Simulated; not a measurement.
# Ti4O5: interstitial Cu

Aim: put interstitial Cu into a supercell of Ti4O5 (I4/m host), relax it, and see where its spin, its levels and any extra charge sit.

Computed with an electronic-structure code (DFT PBE, scalar-relativistic, plane waves, PAW, unless a step's input says otherwise).

### Step 1. The starting structure

The structure is tetragonal, space group I4/m (No. 87). The conventional cell has a = 6.612 Å, b = 6.612 Å, c = 4.151 Å, α = 90.00°, β = 90.00°, γ = 90.00°. Ti (site symmetry m) has 6 O at 2.01 to 2.14 Å in its first shell of neighbours. O (site symmetry m) has 5 Ti at 2.08 to 2.14 Å in its first shell of neighbours. O (site symmetry 4/m) is surrounded by 4 Ti at 2.01 Å.

Structure file:

```cif
data_structure
_symmetry_space_group_name_H-M 'P 1'
_symmetry_Int_Tables_number 1
_cell_length_a 7.7861
_cell_length_b 7.7861
_cell_length_c 10.2310
_cell_angle_alpha 71.071
_cell_angle_beta 71.071
_cell_angle_gamma 73.813
_cell_volume 544.43
loop_
_atom_site_label
_atom_site_type_symbol
_atom_site_fract_x
_atom_site_fract_y
_atom_site_fract_z
_atom_site_occupancy
Ti1 Ti 0.66638 0.05853 0.41262 1
Ti2 Ti 0.66638 0.05853 0.91262 1
Ti3 Ti 0.99972 0.39187 0.41262 1
Ti4 Ti 0.99972 0.39187 0.91262 1
Ti5 Ti 0.33305 0.72520 0.41262 1
Ti6 Ti 0.33305 0.72520 0.91262 1
Ti7 Ti 0.98607 0.81131 0.30393 1
Ti8 Ti 0.98607 0.81131 0.80393 1
Ti9 Ti 0.31940 0.14465 0.30393 1
Ti10 Ti 0.31940 0.14465 0.80393 1
Ti11 Ti 0.65274 0.47798 0.30393 1
Ti12 Ti 0.65274 0.47798 0.80393 1
Ti13 Ti 0.34726 0.52202 0.19607 1
Ti14 Ti 0.34726 0.52202 0.69607 1
Ti15 Ti 0.68060 0.85535 0.19607 1
Ti16 Ti 0.68060 0.85535 0.69607 1
Ti17 Ti 0.01393 0.18869 0.19607 1
Ti18 Ti 0.01393 0.18869 0.69607 1
Ti19 Ti 0.66695 0.27480 0.08738 1
Ti20 Ti 0.66695 0.27480 0.58738 1
Ti21 Ti 0.00028 0.60813 0.08738 1
Ti22 Ti 0.00028 0.60813 0.58738 1
Ti23 Ti 0.33362 0.94147 0.08738 1
Ti24 Ti 0.33362 0.94147 0.58738 1
O1 O 0.16434 0.76246 0.10981 1
O2 O 0.16434 0.76246 0.60981 1
O3 O 0.49767 0.09579 0.10981 1
O4 O 0.49767 0.09579 0.60981 1
O5 O 0.83100 0.42912 0.10981 1
O6 O 0.83100 0.42912 0.60981 1
O7 O 0.82321 0.04283 0.20094 1
O8 O 0.82321 0.04283 0.70094 1
O9 O 0.15654 0.37616 0.20094 1
O10 O 0.15654 0.37616 0.70094 1
O11 O 0.48988 0.70950 0.20094 1
O12 O 0.48988 0.70950 0.70094 1
O13 O 0.51012 0.29050 0.29906 1
O14 O 0.51012 0.29050 0.79906 1
O15 O 0.84346 0.62384 0.29906 1
O16 O 0.84346 0.62384 0.79906 1
O17 O 0.17679 0.95717 0.29906 1
O18 O 0.17679 0.95717 0.79906 1
O19 O 0.16900 0.57088 0.39019 1
O20 O 0.16900 0.57088 0.89019 1
O21 O 0.50233 0.90421 0.39019 1
O22 O 0.50233 0.90421 0.89019 1
O23 O 0.83566 0.23754 0.39019 1
O24 O 0.83566 0.23754 0.89019 1
O25 O 0.50000 0.50000 0.00000 1
O26 O 0.50000 0.50000 0.50000 1
O27 O 0.83333 0.83333 0.00000 1
O28 O 0.83333 0.83333 0.50000 1
O29 O 0.16667 0.16667 0.00000 1
O30 O 0.16667 0.16667 0.50000 1
```

The runs take a perfect supercell of 54 atoms; the defect goes to fractional position (0.667, 0.667, 0.500).

### Step 2. The perfect supercell

Input file input.yaml:

```yaml
crystal:
  lattice:
    - [3.306168, -3.306168, -6.225856]
    - [-3.306168, 3.306168, -6.225856]
    - [6.612336, 6.612336, -4.150571]
  atoms:
    - { symbol: Ti, position: [0.666384, 0.058534, 0.412623] }
    - { symbol: Ti, position: [0.666384, 0.058534, 0.912623] }
    - { symbol: Ti, position: [0.999718, 0.391867, 0.412623] }
    - { symbol: Ti, position: [0.999718, 0.391867, 0.912623] }
    - { symbol: Ti, position: [0.333051, 0.725201, 0.412623] }
    - { symbol: Ti, position: [0.333051, 0.725201, 0.912623] }
    - { symbol: Ti, position: [0.986069, 0.811314, 0.303925] }
    - { symbol: Ti, position: [0.986069, 0.811314, 0.803925] }
    - { symbol: Ti, position: [0.319402, 0.144648, 0.303925] }
    - { symbol: Ti, position: [0.319402, 0.144648, 0.803925] }
    - { symbol: Ti, position: [0.652736, 0.477981, 0.303925] }
    - { symbol: Ti, position: [0.652736, 0.477981, 0.803925] }
    - { symbol: Ti, position: [0.347264, 0.522019, 0.196075] }
    - { symbol: Ti, position: [0.347264, 0.522019, 0.696075] }
    - { symbol: Ti, position: [0.680598, 0.855352, 0.196075] }
    - { symbol: Ti, position: [0.680598, 0.855352, 0.696075] }
    - { symbol: Ti, position: [0.013931, 0.188686, 0.196075] }
    - { symbol: Ti, position: [0.013931, 0.188686, 0.696075] }
    - { symbol: Ti, position: [0.666949, 0.274799, 0.087377] }
    - { symbol: Ti, position: [0.666949, 0.274799, 0.587377] }
    - { symbol: Ti, position: [0.000282, 0.608133, 0.087377] }
    - { symbol: Ti, position: [0.000282, 0.608133, 0.587377] }
    - { symbol: Ti, position: [0.333616, 0.941466, 0.087377] }
    - { symbol: Ti, position: [0.333616, 0.941466, 0.587377] }
    - { symbol: O, position: [0.164336, 0.762457, 0.10981] }
    - { symbol: O, position: [0.164336, 0.762457, 0.60981] }
    - { symbol: O, position: [0.49767, 0.09579, 0.10981] }
    - { symbol: O, position: [0.49767, 0.09579, 0.60981] }
    - { symbol: O, position: [0.831003, 0.429124, 0.10981] }
    - { symbol: O, position: [0.831003, 0.429124, 0.60981] }
    - { symbol: O, position: [0.82321, 0.04283, 0.20094] }
    - { symbol: O, position: [0.82321, 0.04283, 0.70094] }
    - { symbol: O, position: [0.156544, 0.376163, 0.20094] }
    - { symbol: O, position: [0.156544, 0.376163, 0.70094] }
    - { symbol: O, position: [0.489877, 0.709497, 0.20094] }
    - { symbol: O, position: [0.489877, 0.709497, 0.70094] }
    - { symbol: O, position: [0.510124, 0.290503, 0.29906] }
    - { symbol: O, position: [0.510124, 0.290503, 0.79906] }
    - { symbol: O, position: [0.843456, 0.623837, 0.29906] }
    - { symbol: O, position: [0.843456, 0.623837, 0.79906] }
    - { symbol: O, position: [0.17679, 0.95717, 0.29906] }
    - { symbol: O, position: [0.17679, 0.95717, 0.79906] }
    - { symbol: O, position: [0.168997, 0.570876, 0.39019] }
    - { symbol: O, position: [0.168997, 0.570876, 0.89019] }
    - { symbol: O, position: [0.50233, 0.90421, 0.39019] }
    - { symbol: O, position: [0.50233, 0.90421, 0.89019] }
    - { symbol: O, position: [0.835664, 0.237543, 0.39019] }
    - { symbol: O, position: [0.835664, 0.237543, 0.89019] }
    - { symbol: O, position: [0.5, 0.5, 0.0] }
    - { symbol: O, position: [0.5, 0.5, 0.5] }
    - { symbol: O, position: [0.833334, 0.833333, 0.0] }
    - { symbol: O, position: [0.833334, 0.833333, 0.5] }
    - { symbol: O, position: [0.166666, 0.166667, 0.0] }
    - { symbol: O, position: [0.166666, 0.166667, 0.5] }
basis:
  ecutwfc: 420
  fft_grid_basis: typed
kpoints:
  mp_grid: { grid: [2, 2, 1] }
hamiltonian:
  xc: pbe
  pseudopotentials: { kind: paw }
scf:
  occupations: { method: gaussian, width: 0.05 }
output:
  forces: true
  stress: false
  eigenvalues: true
  bader: false
  write_density: true
  volumetric_format: npy
```

On the command line:

```sh
$ dft run input.yaml --threads 8 --pin off --max-ram 16384MiB --backend cpu --events-out ev --progress --plain --runs-dir out
```

The log of the run (excerpt; [...] marks lines left out):

```text
Warning: the atoms were moved onto the symmetric positions of the space group found under crystal.symmetry.tolerance 1.0e-5 (fractional; no operation is sought that the atoms, as they stand in a round, miss by more than twice it, and no atom is moved by as much as it), and the run uses [...]
Warning: RAYON_NUM_THREADS=8 ignored (pool sized by the plan → 8); use --threads N
[...]
Pseudopotentials: kind: paw
Pseudopotential: Ti, paw, valence charge 12, recommended cutoff 420 eV (normal), Ti.paw
Pseudopotential: O, paw, valence charge 6, recommended cutoff 420 eV (normal), O.paw
Functional definition: PBE
[...]
Crystal: 54 atoms, lattice volume = 544.426 Å³
Basis set: ecut = 420 eV, 10611 PW (Γ), exchange–correlation on 108×108×144 points (8 copies of the dense FFT grid, shifted against one another)
[...]
SCF iter   1: F=—  HF=-77086.604229 eV  |F-HF|=—  |Δ(HF+E_count)|=         —  Δρ=6.81e-3  dr2=1.07e-1  ethr=1.77e-3  ⟨swp⟩=4.2  Hψ=4332  notcnv=0
[...]
SCF iter   7: F=-77086.603391 eV  HF=-77086.603391 eV  |F-HF|=2.61e-8  |Δ(HF+E_count)|=   6.13e-9  Δρ=3.15e-6  dr2=4.91e-8  ethr=2.14e-11  ⟨swp⟩=12.8  Hψ=4802  notcnv=0
[...]
SCF converged after 7 iterations
Free energy (F): -77086.603391 eV
[...]
E sigma→0 (E₀):  -77086.590516 eV
Entropy (-TS):   -0.025750 eV (-0.477 meV/atom)
Fermi energy:    15.320247 eV
[...]
--- Forces (eV/Å), atoms counted from 1 ---
  atom   1  Ti     0.04711026     0.00898386    -0.06095468
  atom   2  Ti     0.04711026     0.00898386    -0.06095468
  atom   3  Ti     0.04711026     0.00898386    -0.06095468
  atom   4  Ti     0.04711026     0.00898386    -0.06095468
  atom   5  Ti     0.04711026     0.00898386    -0.06095468
  atom   6  Ti     0.04711026     0.00898386    -0.06095468
  atom   7  Ti     0.01967697     0.10622935    -0.05230121
  atom   8  Ti     0.01967697     0.10622935    -0.05230121
[...]
--- Band table (eV) ---
[...]
```

It took 11 s on 8 threads of Arm Neoverse V1, shared host; peak memory 3 GiB.

### Step 3. Relaxing the defect cell

Atoms within 3.2 Å of the site are nudged at random by about 0.03 Å, and the nearest get small starting moments, so that symmetry and spin can break.

Input file input.yaml:

```yaml
crystal:
  lattice:
    - [3.306168, -3.306168, -6.225856]
    - [-3.306168, 3.306168, -6.225856]
    - [6.612336, 6.612336, -4.150571]
  atoms:
    - { symbol: Ti, position: [0.6690911189, 0.058080409, 0.408723719] }
    - { symbol: Ti, position: [0.666384, 0.058534, 0.912623] }
    - { symbol: Ti, position: [0.9985715067, 0.3900916501, 0.4196834963] }
    - { symbol: Ti, position: [0.999718, 0.391867, 0.912623] }
    - { symbol: Ti, position: [0.3358236512, 0.7205422901, 0.4178706717] }
    - { symbol: Ti, position: [0.333051, 0.725201, 0.912623] }
    - { symbol: Ti, position: [0.9867511103, 0.8149768001, 0.3063217487] }
    - { symbol: Ti, position: [0.986069, 0.811314, 0.803925] }
    - { symbol: Ti, position: [0.319402, 0.144648, 0.303925] }
    - { symbol: Ti, position: [0.319402, 0.144648, 0.803925] }
    - { symbol: Ti, position: [0.6539840223, 0.4783974182, 0.3069980279] }
    - { symbol: Ti, position: [0.6518136172, 0.4781951988, 0.800788021] }
    - { symbol: Ti, position: [0.347264, 0.522019, 0.196075] }
    - { symbol: Ti, position: [0.3500633374, 0.522082038, 0.6900173083] }
    - { symbol: Ti, position: [0.6818353328, 0.8535585598, 0.1950182484] }
    - { symbol: Ti, position: [0.6803657906, 0.8614156877, 0.6955708352] }
    - { symbol: Ti, position: [0.013931, 0.188686, 0.196075] }
    - { symbol: Ti, position: [0.013931, 0.188686, 0.696075] }
    - { symbol: Ti, position: [0.666949, 0.274799, 0.087377] }
    - { symbol: Ti, position: [0.6602800157, 0.2680549513, 0.5855440297] }
    - { symbol: Ti, position: [0.000282, 0.608133, 0.087377] }
    - { symbol: Ti, position: [-0.0085521109, 0.6185928328, 0.5898644989] }
    - { symbol: Ti, position: [0.333616, 0.941466, 0.087377] }
    - { symbol: Ti, position: [0.327900332, 0.945484362, 0.5828790671] }
    - { symbol: O, position: [0.164336, 0.762457, 0.10981] }
    - { symbol: O, position: [0.164336, 0.762457, 0.60981] }
    - { symbol: O, position: [0.49767, 0.09579, 0.10981] }
    - { symbol: O, position: [0.49767, 0.09579, 0.60981] }
    - { symbol: O, position: [0.831003, 0.429124, 0.10981] }
    - { symbol: O, position: [0.8256918177, 0.430181896, 0.6136092379], spin: 0.5 }
    - { symbol: O, position: [0.82321, 0.04283, 0.20094] }
    - { symbol: O, position: [0.82321, 0.04283, 0.70094] }
    - { symbol: O, position: [0.156544, 0.376163, 0.20094] }
    - { symbol: O, position: [0.156544, 0.376163, 0.70094] }
    - { symbol: O, position: [0.489877, 0.709497, 0.20094] }
    - { symbol: O, position: [0.4884899889, 0.7040962018, 0.7007582192], spin: 0.5 }
    - { symbol: O, position: [0.510124, 0.290503, 0.29906] }
    - { symbol: O, position: [0.510124, 0.290503, 0.79906] }
    - { symbol: O, position: [0.842554251, 0.623240245, 0.295115949], spin: 0.5 }
    - { symbol: O, position: [0.843456, 0.623837, 0.79906] }
    - { symbol: O, position: [0.17679, 0.95717, 0.29906] }
    - { symbol: O, position: [0.17679, 0.95717, 0.79906] }
    - { symbol: O, position: [0.168997, 0.570876, 0.39019] }
    - { symbol: O, position: [0.168997, 0.570876, 0.89019] }
    - { symbol: O, position: [0.5051115259, 0.9015284705, 0.3867554262], spin: 0.5 }
    - { symbol: O, position: [0.50233, 0.90421, 0.89019] }
    - { symbol: O, position: [0.835664, 0.237543, 0.39019] }
    - { symbol: O, position: [0.835664, 0.237543, 0.89019] }
    - { symbol: O, position: [0.5, 0.5, 0.0] }
    - { symbol: O, position: [0.4984520702, 0.5005387779, 0.499907696], spin: 0.5 }
    - { symbol: O, position: [0.833334, 0.833333, 0.0] }
    - { symbol: O, position: [0.8315811437, 0.8413740362, 0.5040711216], spin: 0.5 }
    - { symbol: O, position: [0.166666, 0.166667, 0.0] }
    - { symbol: O, position: [0.166666, 0.166667, 0.5] }
    - { symbol: Cu, position: [0.6659437215, 0.6707071447, 0.50345291], spin: 0.5 }
magnetization:
  spin_polarized: true
basis:
  ecutwfc: 420
  fft_grid_basis: typed
kpoints:
  mp_grid: { grid: [2, 2, 1] }
hamiltonian:
  xc: pbe
  pseudopotentials: { kind: paw }
scf:
  occupations: { method: gaussian, width: 0.05 }
output:
  forces: true
  stress: false
  eigenvalues: false
  bader: false
  write_density: false
  volumetric_format: npy
  populations: true
relax:
  adjacent_minimum: "off"
  max_steps: 30
  f_tol: 0.05
```

On the command line:

```sh
$ dft run input.yaml --threads 8 --pin off --max-ram 16384MiB --backend cpu --events-out ev --progress --plain --runs-dir out
```

The log of the run:

```text
settings of this run that can trade accuracy for cost: output.eigenvalues: false. Do not mix this run's numbers with those of runs without the same settings; the input reference describes each key
Warning: RAYON_NUM_THREADS=8 ignored (pool sized by the plan → 8); use --threads N
Engine: dft, aarch64-unknown-linux-gnu
[... 3 set-up lines as earlier in the session ...]
Pseudopotential: Cu, paw, valence charge 19, recommended cutoff 420 eV (normal), Cu.paw
[... 1 set-up line as earlier in the session ...]
  parameter kappa = 0.804
  parameter beta = 0.06672455060314922
  exchange = pbe_x(kappa = kappa, mu = beta*pi^2/3)
  correlation = pbe_c(beta = beta)
Crystal: 55 atoms, lattice volume = 544.426 Å³
Basis set: ecut = 420 eV, 10611 PW (Γ), exchange–correlation on 108×108×144 points (8 copies of the dense FFT grid, shifted against one another)
Bands: 301, of which v1, the nominal top of the filled ones, is band 244 counted from 1 (243 counted from 0)
Symmetry: 1 space group operations
Space group: P1 (ITA 1), of the structure as read, at distance tolerance 8.2e-5 Å
Magnetic group: BNS 1.1 (UNI 1), of the structure as read, at distance tolerance 8.2e-5 Å
k-points: 4
Non-local potential: Ti, projectors of the file, l = 0: 3, l = 1: 2, l = 2: 3, l = 3: 1
Non-local potential: O, projectors of the file, l = 0: 2, l = 1: 2, l = 2: 1
Non-local potential: Cu, projectors of the file, l = 0: 3, l = 1: 2, l = 2: 3, l = 3: 1
PAW form: soft (Blöchl's): semilocal exchange-correlation on the pseudo side does not see the compensation charge
PAW one-centre angular grid: Ti, 590 points (default); XC on 64 Gauss nodes
PAW one-centre angular grid: O, 110 points (default); XC on 64 Gauss nodes
PAW one-centre angular grid: Cu, 590 points (default); XC on 64 Gauss nodes
Initial density: superposition of atomic densities (chi_scale 0.1, normalization cell, long waves kept (reshape's long-wave potential 0.32 eV rms))
Starting moments: Σ|m| = 3.5 μB on 7 of 55 sites
Initial wavefunctions: pseudopotential atomic-orbital guess
Functional: x = pbe(κ = 0.804, μ = 0.2195149727645171), c = pbe(β = 0.06672455060314922)
SCF iter   1: F=—  HF=-83707.963020 eV  |F-HF|=—  |Δ(HF+E_count)|=         —  Δρ=5.73e-2 (↑5.73e-2 ↓5.00e-2)  dr2=8.64e1  dr2_m=7.82e-1  M=0.534 μB ∫|m|=0.949 μB  β_m=0.30  ethr=3.10e-3  ⟨swp⟩=5.0  Hψ=8233  notcnv=0
Mixer restart at iter 1: flushing history
preconditioner: auto → Kerker (q_TF=auto, 2.678 Å⁻¹)  [metal: Δε(μ)=0.021 eV  Ē_g=9.014 eV  σ=0.050 eV  W_gap=0.23  n_scr=186 (ndim 8)  ℏωp=27.0 eV  f_vac=0.000  D(μ)=26.37/eV (n_scr^D=232)]
spin=Collinear: Kerker preconditioning applied to the charge; magnetization (m = ρ↑ − ρ↓) channel mixes plain (no charge-response kernel on spin).
SCF iter   2: F=—  HF=-83698.433269 eV  |F-HF|=—  |Δ(HF+E_count)|=    9.53e0  Δρ=2.60e-2 (↑2.60e-2 ↓2.36e-2)  dr2=1.36e1  dr2_m=4.94e-1  M=0.485 μB ∫|m|=0.679 μB  β_m=0.35  ethr=3.10e-3  ⟨swp⟩=3.0  Hψ=4904  notcnv=0  defer=352
SCF iter   3: F=—  HF=-83701.657601 eV  |F-HF|=—  |Δ(HF+E_count)|=    3.22e0  Δρ=1.71e-2 (↑1.53e-2 ↓1.71e-2)  dr2=1.02e1  dr2_m=2.46e-1  M=0.409 μB ∫|m|=0.577 μB  β_m=0.47  ethr=2.79e-3  ⟨swp⟩=2.6  Hψ=2885  notcnv=0  defer=347
SCF iter   4: F=—  HF=-83706.232509 eV  |F-HF|=—  |Δ(HF+E_count)|=    4.57e0  Δρ=1.10e-2 (↑9.09e-3 ↓1.10e-2)  dr2=4.95e0  dr2_m=6.17e-2  M=0.283 μB ∫|m|=0.394 μB  β_m=0.58  ethr=2.10e-3  ⟨swp⟩=2.0  Hψ=2503  notcnv=0  defer=347
SCF iter   5: F=—  HF=-83707.303679 eV  |F-HF|=—  |Δ(HF+E_count)|=    1.07e0  Δρ=1.15e-2 (↑1.15e-2 ↓1.11e-2)  dr2=6.24e0  dr2_m=4.19e-3  M=0.238 μB ∫|m|=0.271 μB  β_m=0.50  ethr=1.02e-3  ⟨swp⟩=2.1  Hψ=3970  notcnv=0  defer=358
SCF iter   6: F=—  HF=-83706.516626 eV  |F-HF|=—  |Δ(HF+E_count)|=   7.87e-1  Δρ=5.26e-3 (↑5.26e-3 ↓5.14e-3)  dr2=1.51e0  dr2_m=1.99e-3  M=0.183 μB ∫|m|=0.234 μB  β_m=0.54  ethr=1.02e-3  ⟨swp⟩=2.0  Hψ=2656  notcnv=0  defer=358
[... 144 lines left out ...]
    - { symbol: O, position: [0.8154558642582252, 0.4381159596671575, 0.10353216431071736] }
    - { symbol: O, position: [0.833462957527138, 0.4165454510030354, 0.6146153436091513] }
    - { symbol: O, position: [0.8228404564048062, 0.03405077737560325, 0.21108874885603088] }
    - { symbol: O, position: [0.8257443146012907, 0.04101013639771989, 0.7060118790184495] }
    - { symbol: O, position: [0.1600662828422861, 0.37449986807665847, 0.19821796924853127] }
    - { symbol: O, position: [0.1579790547728711, 0.3692081845689696, 0.7076404283143224] }
    - { symbol: O, position: [0.4922614201488241, 0.7073642477796809, 0.2091549474631095] }
    - { symbol: O, position: [0.48562069137299835, 0.70165934198584, 0.7143976528905467] }
    - { symbol: O, position: [0.505339257638963, 0.29311028785757276, 0.29340317682231615] }
    - { symbol: O, position: [0.5097007747288561, 0.2983483256466004, 0.7898411652178097] }
    - { symbol: O, position: [0.8448000781862849, 0.6325068704014768, 0.28581596736725123] }
    - { symbol: O, position: [0.8406864772590309, 0.6269993671820391, 0.7900914762296647] }
    - { symbol: O, position: [0.17443383069750862, 0.9655448672962048, 0.2923902101635797] }
    - { symbol: O, position: [0.17300777561698522, 0.9572706770182324, 0.8035832238794031] }
    - { symbol: O, position: [0.19027168398898348, 0.5523986298243726, 0.3985806209542986] }
    - { symbol: O, position: [0.1751437189025392, 0.5691763050760542, 0.8904664373127263] }
    - { symbol: O, position: [0.49914321373434295, 0.9158247789422431, 0.3858054209797117] }
    - { symbol: O, position: [0.5154760785021577, 0.896909026806922, 0.8963787189388455] }
    - { symbol: O, position: [0.8531349191712754, 0.22722147542361998, 0.39555431017864695] }
    - { symbol: O, position: [0.8491012612633623, 0.23326096868076318, 0.8896711390105048] }
    - { symbol: O, position: [0.49263837005024225, 0.5017110820378982, 0.006499838714192105] }
    - { symbol: O, position: [0.5075271292593333, 0.5017377907824802, 0.49785906534556035] }
    - { symbol: O, position: [0.8395520600349311, 0.8306450078058905, -0.00585460297176082] }
    - { symbol: O, position: [0.8292125883905059, 0.8355208499354795, 0.5011393720693966] }
    - { symbol: O, position: [0.16704061828593003, 0.16666193321925785, -0.0005693577772704456] }
    - { symbol: O, position: [0.16495143270503373, 0.16659466948714252, 0.5003245001093721] }
    - { symbol: Cu, position: [0.6695000540944824, 0.6689458724289475, 0.5010087717360223] }
--- Löwdin populations: 55 sites ---
  site symbol       q [e]    m [muB]
     0     Ti     11.1275     0.0000
     1     Ti     11.1412    -0.0000
     2     Ti     11.1641    -0.0000
     3     Ti     11.0961     0.0000
     4     Ti     11.1433     0.0000
     5     Ti     11.1030     0.0000
     6     Ti     11.1209    -0.0000
     7     Ti     11.0713     0.0000
     8     Ti     11.0159    -0.0000
     9     Ti     11.0966    -0.0000
    10     Ti     11.1145     0.0000
    11     Ti     11.0504    -0.0000
    12     Ti     11.0825     0.0000
    13     Ti     11.1041    -0.0000
    14     Ti     11.0453     0.0000
    15     Ti     11.1296     0.0000
    16     Ti     11.0956     0.0000
    17     Ti     11.0284     0.0000
    18     Ti     11.1397    -0.0000
    19     Ti     11.1267     0.0000
    20     Ti     11.1060     0.0000
    21     Ti     11.1396    -0.0000
    22     Ti     11.0945     0.0000
    23     Ti     11.1703    -0.0000
    24      O      6.6667    -0.0000
    25      O      6.6235    -0.0000
    26      O      6.6630    -0.0000
    27      O      6.6369     0.0000
    28      O      6.6368     0.0000
    29      O      6.7572    -0.0000
    30      O      6.7333     0.0000
    31      O      6.6841    -0.0000
    32      O      6.6664     0.0000
    33      O      6.7058     0.0000
    34      O      6.7294    -0.0000
    35      O      6.7445     0.0000
    36      O      6.6894     0.0000
    37      O      6.7281     0.0000
    38      O      6.7468     0.0000
    39      O      6.7369     0.0000
    40      O      6.7041     0.0000
    41      O      6.6619     0.0000
    42      O      6.6144    -0.0000
    43      O      6.6761    -0.0000
    44      O      6.7567    -0.0000
    45      O      6.6414     0.0000
    46      O      6.6454     0.0000
    47      O      6.6619     0.0000
    48      O      6.6304    -0.0000
    49      O      6.7066    -0.0000
    50      O      6.6307    -0.0000
    51      O      6.7058    -0.0000
    52      O      6.6485     0.0000
    53      O      6.6272     0.0000
    54     Cu     18.2291     0.0000
  spilling = 0.003704 (of n_electrons = 487.000000)
settings of this run that can trade accuracy for cost: output.eigenvalues: false. Do not mix this run's numbers with those of runs without the same settings; the input reference describes each key
```

Wall time 8.2 min (8 threads of Arm Neoverse V1, shared host); peak memory 5.2 GiB.

```tsv
step	energy from step 1 (eV)	largest force component (eV/Å)
1	0.000	1.763
2	-0.543	0.871
3	-0.881	0.646
4	-1.024	0.244
5	-0.733	0.955
6	-1.110	0.094
7	-1.127	0.093
8	-1.136	0.063
9	-1.149	0.092
10	-1.158	0.202
11	-1.182	0.145
12	-1.201	0.089
13	-1.204	0.094
14	-1.209	0.067
15	-1.212	0.039
```

(Continued in part 2 of 3.)
